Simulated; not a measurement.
# Si: a relaxation, part 2 of 3

Aim: for Si, find the bulk's equilibrium cell, then relax bulk HfSi.

DFT r2SCAN, scalar-relativistic, plane waves, PAW. The steps go on from the part before.

**6. Relaxing cell and atoms (HfSi)**

Contents of input.yaml:

```yaml
crystal:
  lattice:
    - [6.86239649, 0.0, 0.0]
    - [0.0, 3.76822566, 0.0]
    - [0.0, 0.0, 5.22344715]
  atoms:
    - { symbol: Hf, position: [0.67514414, 0.25, 0.3743924] }
    - { symbol: Hf, position: [0.32485586, 0.75, 0.6256076] }
    - { symbol: Hf, position: [0.82485586, 0.75, 0.8743924] }
    - { symbol: Hf, position: [0.17514414, 0.25, 0.1256076] }
    - { symbol: Si, position: [0.54312423, 0.25, 0.86087047] }
    - { symbol: Si, position: [0.45687577, 0.75, 0.13912953] }
    - { symbol: Si, position: [0.95687577, 0.75, 0.36087047] }
    - { symbol: Si, position: [0.04312423, 0.25, 0.63912953] }
basis:
  ecutwfc: 500
kpoints:
  mp_grid: { grid: [6, 10, 8] }
hamiltonian:
  xc: r2scan
scf:
  occupations: { method: gaussian, width: 0.1 }
output:
  forces: true
  stress: true
  eigenvalues: true
relax:
  adjacent_minimum: "off"
  f_tol: 0.005
  max_steps: 80
  cell: { stress_tol: 0.05 }
```

Launch:

```bash
$ dft run input.yaml --threads 8 --pin off --max-ram 20480MiB --backend cpu --events-out ev --progress --plain --runs-dir out
```

Standard output:

```text
Warning: RAYON_NUM_THREADS=8 ignored (pool sized by the plan → 8); use --threads N
Engine: dft, aarch64-unknown-linux-gnu
Pseudopotentials: kind: paw
Pseudopotential: Hf, paw, valence charge 26, recommended cutoff 500 eV (meta_gga), Hf.paw
Pseudopotential: Si, paw, valence charge 4, recommended cutoff 500 eV (meta_gga), Si.paw
Functional definition: r2SCAN
  parameter k0 = 0.174
  parameter k1 = 0.065
  parameter a1 = 4.9479
  exchange = r2scan_x(k0 = k0, k1 = k1, a1 = a1)
  correlation = r2scan_c
Crystal: 8 atoms, lattice volume = 135.073 Å³
Basis set: ecut = 500 eV, 3439 PW (Γ), exchange–correlation on 216×120×160 points (64 copies of the dense FFT grid, shifted against one another)
Bands: 72, of which v1, the nominal top of the filled ones, is band 60 counted from 1 (59 counted from 0)
Symmetry: 8 space group operations
Space group: Pnma (ITA 62), of the structure as read, at distance tolerance 5.1e-5 Å
k-points: 120 of 480
Non-local potential: Hf, projectors of the file, l = 0: 3, l = 1: 2, l = 2: 2, l = 3: 3
Non-local potential: Si, projectors of the file, l = 0: 2, l = 1: 2, l = 2: 2
PAW form: soft (Blöchl's): semilocal exchange-correlation on the pseudo side does not see the compensation charge
PAW frozen core: Hf, regenerated for the run's functional (the file was generated under x = pbe(κ = 0.804, μ = 0.2195149727645171), c = pbe(β = 0.06672455060314922))
PAW frozen core: Si, regenerated for the run's functional (the file was generated under x = pbe(κ = 0.804, μ = 0.2195149727645171), c = pbe(β = 0.06672455060314922))
PAW one-centre angular grid: Hf, 974 points (default); XC on 160 Gauss nodes
PAW one-centre angular grid: Si, 302 points (default); XC on 160 Gauss nodes
Initial density: superposition of atomic densities (neutral atoms: chi_scale 0, normalization atom), corrected by the library's trained network
Initial wavefunctions: pseudopotential atomic-orbital guess
Functional: x = r2scan, c = r2scan; τ floored in thin density (d = 2e-4 eV/Å³)
SCF iter   1: F=—  HF=-65495.317540 eV  |F-HF|=—  |Δ(HF+E_count)|=         —  Δρ=7.95e-3  dr2=1.16e-1  dr2_τ=1.30e-1  ethr=1.77e-3  ⟨swp⟩=5.7  Hψ=30385  notcnv=0  defer=3
preconditioner: auto → Kerker (q_TF=auto, 2.675 Å⁻¹)  [metal: Δε(μ)=0.024 eV  Ē_g=17.162 eV  σ=0.100 eV  W_gap=0.13  n_scr=42 (ndim 8)  ℏωp=33.8 eV  f_vac=0.000  D(μ)=1.59/eV (n_scr^D=4)]
SCF iter   2: F=—  HF=-65495.382623 eV  |F-HF|=—  |Δ(HF+E_count)|=   6.51e-2  Δρ=3.48e-3  dr2=1.76e-2  dr2_τ=3.94e-3  ethr=9.66e-5  ⟨swp⟩=2.0  Hψ=17907  notcnv=0  defer=693
SCF iter   3: F=—  HF=-65495.376926 eV  |F-HF|=—  |Δ(HF+E_count)|=   5.70e-3  Δρ=2.70e-3  dr2=1.12e-2  dr2_τ=1.88e-4  ethr=1.46e-5  ⟨swp⟩=2.0  Hψ=11455  notcnv=0  defer=693
SCF iter   4: F=—  HF=-65495.376253 eV  |F-HF|=—  |Δ(HF+E_count)|=   6.73e-4  Δρ=6.51e-4  dr2=7.35e-4  dr2_τ=5.48e-5  ethr=9.36e-6  ⟨swp⟩=2.0  Hψ=10402  notcnv=0  defer=693
SCF iter   5: F=—  HF=-65495.376155 eV  |F-HF|=—  |Δ(HF+E_count)|=   9.77e-5  Δρ=1.01e-4  dr2=2.38e-5  dr2_τ=3.58e-7  ethr=6.13e-7  ⟨swp⟩=2.1  Hψ=11030  notcnv=0  defer=693
SCF iter   6: F=—  HF=-65495.376156 eV  |F-HF|=—  |Δ(HF+E_count)|=   1.29e-6  Δρ=2.05e-5  dr2=7.51e-7  dr2_τ=1.31e-7  ethr=1.98e-8  ⟨swp⟩=2.0  Hψ=14865  notcnv=0  defer=693
SCF iter   7: F=—  HF=-65495.376156 eV  |F-HF|=—  |Δ(HF+E_count)|=   1.93e-7  Δρ=7.31e-6  dr2=1.01e-7  dr2_τ=3.46e-9  ethr=8.33e-11  ⟨swp⟩=10.3  Hψ=41298  notcnv=0
SCF iter   8: F=-65495.376156 eV  HF=-65495.376156 eV  |F-HF|=1.48e-8  |Δ(HF+E_count)|=   2.16e-8  Δρ=2.41e-6  dr2=9.07e-9  dr2_τ=2.94e-10  ethr=8.33e-11  ⟨swp⟩=4.0  Hψ=30691  notcnv=0
SCF 1 converged in 8 iterations: F = -65495.376156 eV  dr2 = 9.07e-9
relax step   1: F+E_penalty+E_count = -65495.37615627 eV  Δ(F+E_penalty+E_count) = +0.000e0 eV  max|allowed force component| = 3.125e-2 eV/Å  Δτ_max = 0.0000 Å  P = +0.348 GPa  Ω = 135.073 Å³  (8 SCF iters, dr2 threshold 1.00e-7 eV, accepted)
Crystal: 8 atoms, lattice volume = 135.746 Å³
Basis set: ecut = 500 eV, 3447 PW (Γ), exchange–correlation on 216×120×160 points (64 copies of the dense FFT grid, shifted against one another)
Initial density: handed on by an earlier stage of this run
Initial wavefunctions: those handed on with the density
iter 1 solved again at ethr=2.86e-6 eV; its pass at ethr=3.10e-3 eV (dr2=3.43e-3 eV) is discarded
SCF iter   1: F=—  HF=-65495.347972 eV  |F-HF|=—  |Δ(HF+E_count)|=         —  Δρ=1.45e-3  dr2=3.30e-3  dr2_τ=4.79e-2  ethr=2.86e-6  ⟨swp⟩=2.0  Hψ=36330  notcnv=0
preconditioner: auto → Kerker (q_TF=auto, 2.673 Å⁻¹)  [metal: Δε(μ)=0.021 eV  Ē_g=16.931 eV  σ=0.100 eV  W_gap=0.11  n_scr=42 (ndim 8)  ℏωp=33.7 eV  f_vac=0.000  D(μ)=1.57/eV (n_scr^D=4)]
SCF iter   2: F=—  HF=-65495.375319 eV  |F-HF|=—  |Δ(HF+E_count)|=   2.73e-2  Δρ=7.32e-4  dr2=9.21e-4  dr2_τ=1.83e-5  ethr=2.75e-6  ⟨swp⟩=2.0  Hψ=15848  notcnv=0
SCF iter   3: F=—  HF=-65495.375166 eV  |F-HF|=—  |Δ(HF+E_count)|=   1.53e-4  Δρ=2.09e-4  dr2=1.42e-4  dr2_τ=2.04e-6  ethr=7.68e-7  ⟨swp⟩=2.0  Hψ=10220  notcnv=0
SCF iter   4: F=—  HF=-65495.375133 eV  |F-HF|=—  |Δ(HF+E_count)|=   3.29e-5  Δρ=8.12e-5  dr2=9.52e-6  dr2_τ=8.34e-7  ethr=1.18e-7  ⟨swp⟩=2.0  Hψ=10344  notcnv=0
SCF iter   5: F=—  HF=-65495.375134 eV  |F-HF|=—  |Δ(HF+E_count)|=   1.81e-6  Δρ=3.92e-5  dr2=2.72e-6  dr2_τ=1.80e-7  ethr=7.93e-9  ⟨swp⟩=2.0  Hψ=13914  notcnv=0
SCF iter   6: F=—  HF=-65495.375133 eV  |F-HF|=—  |Δ(HF+E_count)|=   1.02e-6  Δρ=2.21e-5  dr2=8.03e-7  dr2_τ=2.36e-8  ethr=2.26e-9  ⟨swp⟩=2.0  Hψ=15821  notcnv=0
SCF iter   7: F=-65495.375133 eV  HF=-65495.375133 eV  |F-HF|=3.13e-8  |Δ(HF+E_count)|=   2.78e-8  Δρ=7.97e-6  dr2=1.36e-7  dr2_τ=2.47e-9  ethr=4.01e-10  ⟨swp⟩=4.9  Hψ=32666  notcnv=0
SCF 2 converged in 7 iterations: F = -65495.375133 eV  dr2 = 1.36e-7
relax step   2: F+E_penalty+E_count = -65495.37513340 eV  Δ(F+E_penalty+E_count) = +1.023e-3 eV  max|allowed force component| = 6.286e-2 eV/Å  Δτ_max = 0.0120 Å  P = -0.413 GPa  Ω = 135.746 Å³  energy of the carried Pulay correction = -4.713e-5 eV  (7 SCF iters, dr2 threshold 4.81e-7 eV, rejected (line search))
Crystal: 8 atoms, lattice volume = 135.347 Å³
iter 1 solved again at ethr=1.26e-6 eV; its pass at ethr=3.10e-3 eV (dr2=1.51e-3 eV) is discarded
SCF iter   1: F=—  HF=-65495.362893 eV  |F-HF|=—  |Δ(HF+E_count)|=         —  Δρ=1.01e-3  dr2=1.45e-3  dr2_τ=2.42e-2  ethr=1.26e-6  ⟨swp⟩=2.1  Hψ=36337  notcnv=0
preconditioner: auto → Kerker (q_TF=auto, 2.674 Å⁻¹)  [metal: Δε(μ)=0.008 eV  Ē_g=16.928 eV  σ=0.100 eV  W_gap=0.05  n_scr=42 (ndim 8)  ℏωp=33.8 eV  f_vac=0.000  D(μ)=1.58/eV (n_scr^D=4)]
SCF iter   2: F=—  HF=-65495.376983 eV  |F-HF|=—  |Δ(HF+E_count)|=   1.41e-2  Δρ=5.19e-4  dr2=4.37e-4  dr2_τ=8.95e-6  ethr=1.21e-6  ⟨swp⟩=2.0  Hψ=15850  notcnv=0
SCF iter   3: F=—  HF=-65495.376911 eV  |F-HF|=—  |Δ(HF+E_count)|=   7.28e-5  Δρ=1.41e-4  dr2=6.04e-5  dr2_τ=1.19e-6  ethr=3.65e-7  ⟨swp⟩=2.0  Hψ=10220  notcnv=0
SCF iter   4: F=—  HF=-65495.376898 eV  |F-HF|=—  |Δ(HF+E_count)|=   1.29e-5  Δρ=6.26e-5  dr2=5.37e-6  dr2_τ=6.29e-7  ethr=5.03e-8  ⟨swp⟩=2.0  Hψ=13857  notcnv=0
SCF iter   5: F=—  HF=-65495.376898 eV  |F-HF|=—  |Δ(HF+E_count)|=   1.26e-7  Δρ=4.46e-5  dr2=2.37e-6  dr2_τ=2.16e-7  ethr=4.48e-9  ⟨swp⟩=2.0  Hψ=15358  notcnv=0
SCF iter   6: F=—  HF=-65495.376898 eV  |F-HF|=—  |Δ(HF+E_count)|=   3.33e-7  Δρ=1.16e-5  dr2=2.19e-7  dr2_τ=7.11e-9  ethr=1.98e-9  ⟨swp⟩=3.0  Hψ=15905  notcnv=0
SCF iter   7: F=—  HF=-65495.376898 eV  |F-HF|=—  |Δ(HF+E_count)|=   1.98e-8  Δρ=3.68e-6  dr2=2.98e-8  dr2_τ=6.86e-10  ethr=1.82e-10  ⟨swp⟩=2.0  Hψ=10142  notcnv=0
SCF iter   8: F=—  HF=-65495.376898 eV  |F-HF|=—  |Δ(HF+E_count)|=  8.15e-10  Δρ=1.05e-6  dr2=1.43e-9  dr2_τ=8.84e-11  ethr=2.48e-11  ⟨swp⟩=2.0  Hψ=14994  notcnv=0
SCF iter   9: F=—  HF=-65495.376898 eV  |F-HF|=—  |Δ(HF+E_count)|=  4.37e-10  Δρ=4.16e-7  dr2=2.98e-10  dr2_τ=1.22e-11  ethr=1.19e-12  ⟨swp⟩=3.0  Hψ=16061  notcnv=0
SCF iter  10: F=-65495.376898 eV  HF=-65495.376898 eV  |F-HF|=1.46e-11  |Δ(HF+E_count)|=  2.18e-11  Δρ=7.36e-8  dr2=7.87e-12  dr2_τ=4.41e-13  ethr=1.00e-12  ⟨swp⟩=4.0  Hψ=30775  notcnv=0
SCF 3 converged in 10 iterations: F = -65495.376898 eV  dr2 = 7.87e-12
relax step   3: F+E_penalty+E_count = -65495.37689803 eV  Δ(F+E_penalty+E_count) = -7.418e-4 eV  max|allowed force component| = 3.256e-3 eV/Å  Δτ_max = 0.0034 Å  P = +0.027 GPa  Ω = 135.347 Å³  energy of the carried Pulay correction = -1.919e-5 eV  (10 SCF iters, accepted)
Crystal: 8 atoms, lattice volume = 135.368 Å³
iter 1 solved again at ethr=8.13e-9 eV; its pass at ethr=3.10e-3 eV (dr2=9.75e-6 eV) is discarded
SCF iter   1: F=—  HF=-65495.376835 eV  |F-HF|=—  |Δ(HF+E_count)|=         —  Δρ=8.28e-5  dr2=9.64e-6  dr2_τ=1.35e-4  ethr=8.13e-9  ⟨swp⟩=2.2  Hψ=36085  notcnv=0
preconditioner: auto → Kerker (q_TF=auto, 2.674 Å⁻¹)  [metal: Δε(μ)=0.011 eV  Ē_g=16.929 eV  σ=0.100 eV  W_gap=0.06  n_scr=42 (ndim 8)  ℏωp=33.8 eV  f_vac=0.000  D(μ)=1.57/eV (n_scr^D=4)]
SCF iter   2: F=—  HF=-65495.376914 eV  |F-HF|=—  |Δ(HF+E_count)|=   7.85e-5  Δρ=4.30e-5  dr2=2.88e-6  dr2_τ=7.29e-8  ethr=8.03e-9  ⟨swp⟩=2.0  Hψ=15851  notcnv=0
SCF iter   3: F=—  HF=-65495.376913 eV  |F-HF|=—  |Δ(HF+E_count)|=   3.19e-7  Δρ=1.24e-5  dr2=3.92e-7  dr2_τ=7.37e-9  ethr=2.40e-9  ⟨swp⟩=2.0  Hψ=10235  notcnv=0
SCF iter   4: F=—  HF=-65495.376913 eV  |F-HF|=—  |Δ(HF+E_count)|=   5.05e-8  Δρ=4.74e-6  dr2=2.86e-8  dr2_τ=2.81e-9  ethr=3.27e-10  ⟨swp⟩=2.3  Hψ=12514  notcnv=0
SCF iter   5: F=-65495.376913 eV  HF=-65495.376913 eV  |F-HF|=8.74e-9  |Δ(HF+E_count)|=   1.37e-9  Δρ=2.86e-6  dr2=1.09e-8  dr2_τ=9.86e-10  ethr=9.18e-12  ⟨swp⟩=4.1  Hψ=30749  notcnv=0
SCF 4 converged in 5 iterations: F = -65495.376913 eV  dr2 = 1.09e-8
relax step   4: F+E_penalty+E_count = -65495.37691317 eV  Δ(F+E_penalty+E_count) = -1.514e-5 eV  max|allowed force component| = 1.915e-3 eV/Å  Δτ_max = 0.0006 Å  P = +0.003 GPa  Ω = 135.368 Å³  energy of the carried Pulay correction = -2.072e-5 eV  (5 SCF iters, dr2 threshold 1.10e-8 eV, accepted)
Initial wavefunctions: pseudopotential atomic-orbital guess (no wavefunctions were taken with the density)
iter 1 solved again at ethr=1.40e-7 eV; its pass at ethr=3.10e-3 eV (dr2=1.68e-4 eV) is discarded
SCF iter   1: F=—  HF=-65495.376938 eV  |F-HF|=—  |Δ(HF+E_count)|=         —  Δρ=3.36e-6  dr2=1.16e-8  dr2_τ=3.45e-9  ethr=1.40e-7  ⟨swp⟩=3.0  Hψ=54681  notcnv=0
eigensolver tolerance schedule: the retry pair's looser diagonalisation over-reported the residual by 14536.71 of it (diagonalisation noise at 1.92 of the residual, at the tolerance the schedule requests for it); recorded, not acted on — ethr = c·dr2/N_el stays at c = 1.0e-1
SCF iter   2: F=—  HF=-65495.376934 eV  |F-HF|=—  |Δ(HF+E_count)|=   3.88e-6  Δρ=2.13e-6  dr2=5.95e-9  dr2_τ=6.64e-10  ethr=9.65e-12  ⟨swp⟩=3.0  Hψ=22183  notcnv=0
SCF iter   3: F=—  HF=-65495.376934 eV  |F-HF|=—  |Δ(HF+E_count)|=  9.39e-10  Δρ=1.40e-6  dr2=3.10e-9  dr2_τ=2.09e-10  ethr=4.96e-12  ⟨swp⟩=2.0  Hψ=11966  notcnv=0
SCF iter   4: F=—  HF=-65495.376934 eV  |F-HF|=—  |Δ(HF+E_count)|=  5.53e-10  Δρ=2.88e-7  dr2=8.23e-11  dr2_τ=1.65e-11  ethr=2.59e-12  ⟨swp⟩=2.0  Hψ=10740  notcnv=0
SCF iter   5: F=-65495.376934 eV  HF=-65495.376934 eV  |F-HF|=1.46e-11  |Δ(HF+E_count)|=  4.37e-11  Δρ=7.34e-8  dr2=7.05e-12  dr2_τ=5.43e-13  ethr=1.00e-12  ⟨swp⟩=5.5  Hψ=33672  notcnv=0
SCF 5 converged in 5 iterations: F = -65495.376934 eV  dr2 = 7.05e-12
relax step   5: F+E_penalty+E_count = -65495.37693364 eV  Δ(F+E_penalty+E_count) = -2.047e-5 eV  max|allowed force component| = 1.932e-3 eV/Å  Δτ_max = 0.0000 Å  P = +0.003 GPa  Ω = 135.368 Å³  stress off target by 5.93e-3 GPa  SCF on the basis re-selected at this cell (its energy is not comparable with the rows above)  (5 SCF iters)
basis re-selected at this cell: Δ(F+E_penalty+E_count) = -2.047e-5 eV, ΔP = +0.000 GPa vs the last step (what re-selecting the basis moved, of the pressure what is left beyond the Pulay correction that the steps carried, after the strain that the cell walked since its last selection, with what the two solves' SCF thresholds leave and, on support functions, any second-order correction that the steps lacked; it is no measure of the basis error at this ecutwfc). This SCF's stress stands 5.93e-3 GPa from its target on what of the cell is left free (relax.cell.stress_tol is 5.00e-2 GPa) and its largest allowed force component is 1.93e-3 eV/Å (relax.f_tol is 5.00e-3 eV/Å): within both
SCF converged after 5 iterations
Free energy (F): -65495.376934 eV
Harris-Foulkes:  -65495.376934 eV  (|F-HF|=1.46e-11)
Internal energy: -65495.369070 eV  (E = F + TS)
E sigma→0 (E₀):  -65495.373002 eV
Entropy (-TS):   -0.007863 eV (-0.983 meV/atom)
Fermi energy:    17.743660 eV
--- Per-component energies (eV) ---
  E_band       = 33.810419
  E_kinetic    = 1870.789138
  E_local      = -23106.922277  (includes V_loc(G=0)·N_el)
  E_nonlocal   = -4896.760251
  E_hartree    = 10901.376106
  E_xc         = -1346.450493
  E_vxc        = -1383.236886  (∫ρ·V_xc dr)
  E_paw        = -29884.143272  (= ΣΔE_a)
  E_vpaw       = 5681.063445  (= ΣTr[D̂ρ^β])
  E_aug_tail   = 0.000013  (compensation charges beyond the density's cutoff)
  E_vtau       = 66.124927  (kinetic-family band-sum trace: ∫τ·v_τ [+ j·A + Jᵃ·Aᵃ] dr)
  E_ewald      = -19034.238390
  E_core_change = 0.980355  (= ΣΔE_core)
  E_smearing   = -0.007863  (= −TS)
  E_closure    = -0.000000  (closes the sum)
  Σ components = -65495.376934   (vs F -65495.376934, Δ=0.00e0)
--- Forces (eV/Å), atoms counted from 1 ---
  atom   1  Hf    -0.00089197     0.00000000    -0.00007947
  atom   2  Hf     0.00089197    -0.00000000     0.00007947
  atom   3  Hf     0.00089197    -0.00000000    -0.00007947
  atom   4  Hf    -0.00089197     0.00000000     0.00007947
  atom   5  Si    -0.00109367    -0.00000000    -0.00193228
  atom   6  Si     0.00109367     0.00000000     0.00193228
  atom   7  Si     0.00109367     0.00000000    -0.00193228
  atom   8  Si    -0.00109367    -0.00000000     0.00193228
  max |Σ_I F_I| component: 3.47e-18 eV/Å
--- Stress (GPa, compression-positive) ---
        0.001880      -0.000000      -0.000000
       -0.000000       0.005933       0.000000
       -0.000000       0.000000       0.002156
  P = ⅓ Tr σ = 0.0033 GPa (0.033 kbar)
--- Band table (eV; the first three rows and the last of 120) ---
  k-point 0: bands = ["-45.9014", "-45.8866", "-45.8788", "-45.8705", "-14.1288", "-14.1274", "-14.0922", "-14.0164", "-14.0026", "-13.9844", "-13.9317", "-13.8801", "-13.8264", "-13.8218", "-13.8211", "-13.7565", "4.9183", "5.6211", "5.6329", "5.6340", "5.6378", "5.6384", "5.6410", "5.6439", "5.6474", "5.6475", "5.6488", "5.6513", "5.6532", "5.6535", "5.6559", "5.6564", "5.6582", "5.6586", "5.6595", "5.6641", "5.6683", "5.6693", "5.6707", "5.6717", "5.6788", "5.6815", "5.6864", "5.6872", "5.7010", "6.8969", "10.2254", "10.4298", "12.1064", "13.1333", "13.1600", "13.6367", "14.7692", "14.7919", "15.0636", "15.2699", "16.8808", "17.1489", "17.4158", "17.5028", "18.1026", "18.4528", "18.7239", "19.0623", "19.1159", "19.7426", "19.8641", "20.4918", "21.2073", "21.6007", "21.9939", "22.1309"]
  k-point 1: bands = ["-45.9006", "-45.8859", "-45.8797", "-45.8710", "-14.1509", "-14.1066", "-14.0695", "-14.0298", "-14.0113", "-13.9666", "-13.9275", "-13.8854", "-13.8348", "-13.8253", "-13.8213", "-13.7628", "5.0056", "5.6204", "5.6323", "5.6331", "5.6381", "5.6387", "5.6407", "5.6425", "5.6449", "5.6466", "5.6501", "5.6519", "5.6531", "5.6537", "5.6544", "5.6555", "5.6594", "5.6604", "5.6621", "5.6629", "5.6675", "5.6699", "5.6715", "5.6722", "5.6787", "5.6819", "5.6868", "5.6882", "5.7052", "6.8658", "10.1873", "10.5460", "11.6532", "13.0462", "13.6358", "13.6617", "14.5678", "14.9141", "14.9659", "15.4011", "17.0299", "17.2263", "17.3448", "17.4200", "17.9709", "18.3607", "18.8043", "18.8866", "19.1276", "19.8319", "19.9085", "20.4117", "21.0210", "21.1781", "21.8542", "22.6467"]
  k-point 2: bands = ["-45.8982", "-45.8841", "-45.8822", "-45.8727", "-14.1623", "-14.0797", "-14.0685", "-14.0243", "-13.9967", "-13.9567", "-13.9155", "-13.9003", "-13.8579", "-13.8374", "-13.8198", "-13.7788", "5.2461", "5.6193", "5.6285", "5.6333", "5.6388", "5.6394", "5.6399", "5.6401", "5.6413", "5.6439", "5.6509", "5.6515", "5.6530", "5.6537", "5.6544", "5.6566", "5.6590", "5.6621", "5.6640", "5.6647", "5.6656", "5.6720", "5.6731", "5.6739", "5.6789", "5.6820", "5.6879", "5.6902", "5.7243", "6.7514", "10.0929", "10.8597", "11.0357", "12.8690", "13.6576", "14.3532", "14.3689", "14.5797", "15.1902", "15.6130", "16.9045", "17.3287", "17.3626", "17.5520", "17.5794", "18.3741", "18.4676", "19.1900", "19.1930", "19.5131", "20.0543", "20.2137", "20.8471", "21.2688", "21.6851", "21.9455"]
  k-point 119: bands = ["-45.8823", "-45.8823", "-45.8823", "-45.8823", "-14.1392", "-14.1392", "-14.1392", "-14.1392", "-13.9606", "-13.9606", "-13.9606", "-13.9606", "-13.8200", "-13.8200", "-13.8200", "-13.8200", "5.6308", "5.6308", "5.6308", "5.6308", "5.6431", "5.6431", "5.6431", "5.6431", "5.6487", "5.6487", "5.6487", "5.6487", "5.6549", "5.6549", "5.6549", "5.6549", "5.6638", "5.6638", "5.6638", "5.6638", "5.6712", "5.6712", "5.6712", "5.6712", "5.6802", "5.6802", "5.6802", "5.6802", "8.4556", "8.4556", "8.4556", "8.4556", "12.3513", "12.3513", "12.3513", "12.3513", "14.7944", "14.7944", "14.7944", "14.7944", "15.9333", "15.9333", "15.9333", "15.9333", "19.7758", "19.7758", "19.7758", "19.7758", "20.9283", "20.9283", "20.9283", "20.9283", "21.8291", "21.8291", "21.8291", "21.8291"]
--- Relaxed structure (4 steps of the walk, 3 accepted, 1 SCFs on fresh bases) ---
  F+E_penalty+E_count = -65495.37693364 eV   max|allowed force component| = 1.932e-3 eV/Å   (the final SCF, on the basis selected at the relaxed cell)
  cell:  # Å, volume = 135.3685 Å³
    - [6.86272651169262, 0.0, 0.0]
    - [0.0, 3.7749848246528668, 0.0]
    - [0.0, 0.0, 5.22523289060465]
  atoms:
    - { symbol: Hf, position: [0.6755970075831229, 0.25, 0.3738963185886898] }
    - { symbol: Hf, position: [0.324402992416877, 0.75, 0.62610368141131] }
    - { symbol: Hf, position: [0.8244029924168771, 0.75, 0.8738963185886897] }
    - { symbol: Hf, position: [0.17559700758312297, 0.25, 0.12610368141131015] }
    - { symbol: Si, position: [0.5428665990103605, 0.25, 0.8609885825020108] }
    - { symbol: Si, position: [0.45713340098963945, 0.75, 0.13901141749798904] }
    - { symbol: Si, position: [0.9571334009896395, 0.75, 0.3609885825020109] }
    - { symbol: Si, position: [0.04286659901036053, 0.25, 0.639011417497989] }
```

It took 100 s on 8 threads of Arm Neoverse V2, shared host; peak memory 1.8 GiB.

Step by step:

| step | energy from step 1 (eV/cell) | largest force component (eV/Å) | pressure (GPa) | volume (Å³) |
| --- | --- | --- | --- | --- |
| 1 | 0.0000 | 0.0313 | 0.35 | 135.07 |
| 2 | 0.0010 | 0.0629 | -0.41 | 135.75 |
| 3 | -0.0007 | 0.0033 | 0.03 | 135.35 |
| 4 | -0.0008 | 0.0019 | 0.00 | 135.37 |
| 5 | -0.0008 | 0.0019 | 0.00 | 135.37 |

Step 1 is the start. Step 5 repeats the geometry before it on a plane-wave basis chosen anew for that cell, so its energy need not be comparable with the rows above. Step 2 was tried and not accepted.

|  | before | after | change |
| --- | --- | --- | --- |
| a (Å) | 6.862 | 6.863 | 0.0 % |
| b (Å) | 3.768 | 3.775 | +0.2 % |
| c (Å) | 5.223 | 5.225 | 0.0 % |
| volume (Å³/atom) | 16.88 | 16.92 | +0.2 % |
| shortest distance (Å) | 2.452 | 2.453 | +0.1 % |
| space group (0.01 Å) | Pnma | Pnma | same |

The run keeps the 8 symmetry operations of the start, so it could not have lowered the symmetry.

(Continued in part 3 of 3.)
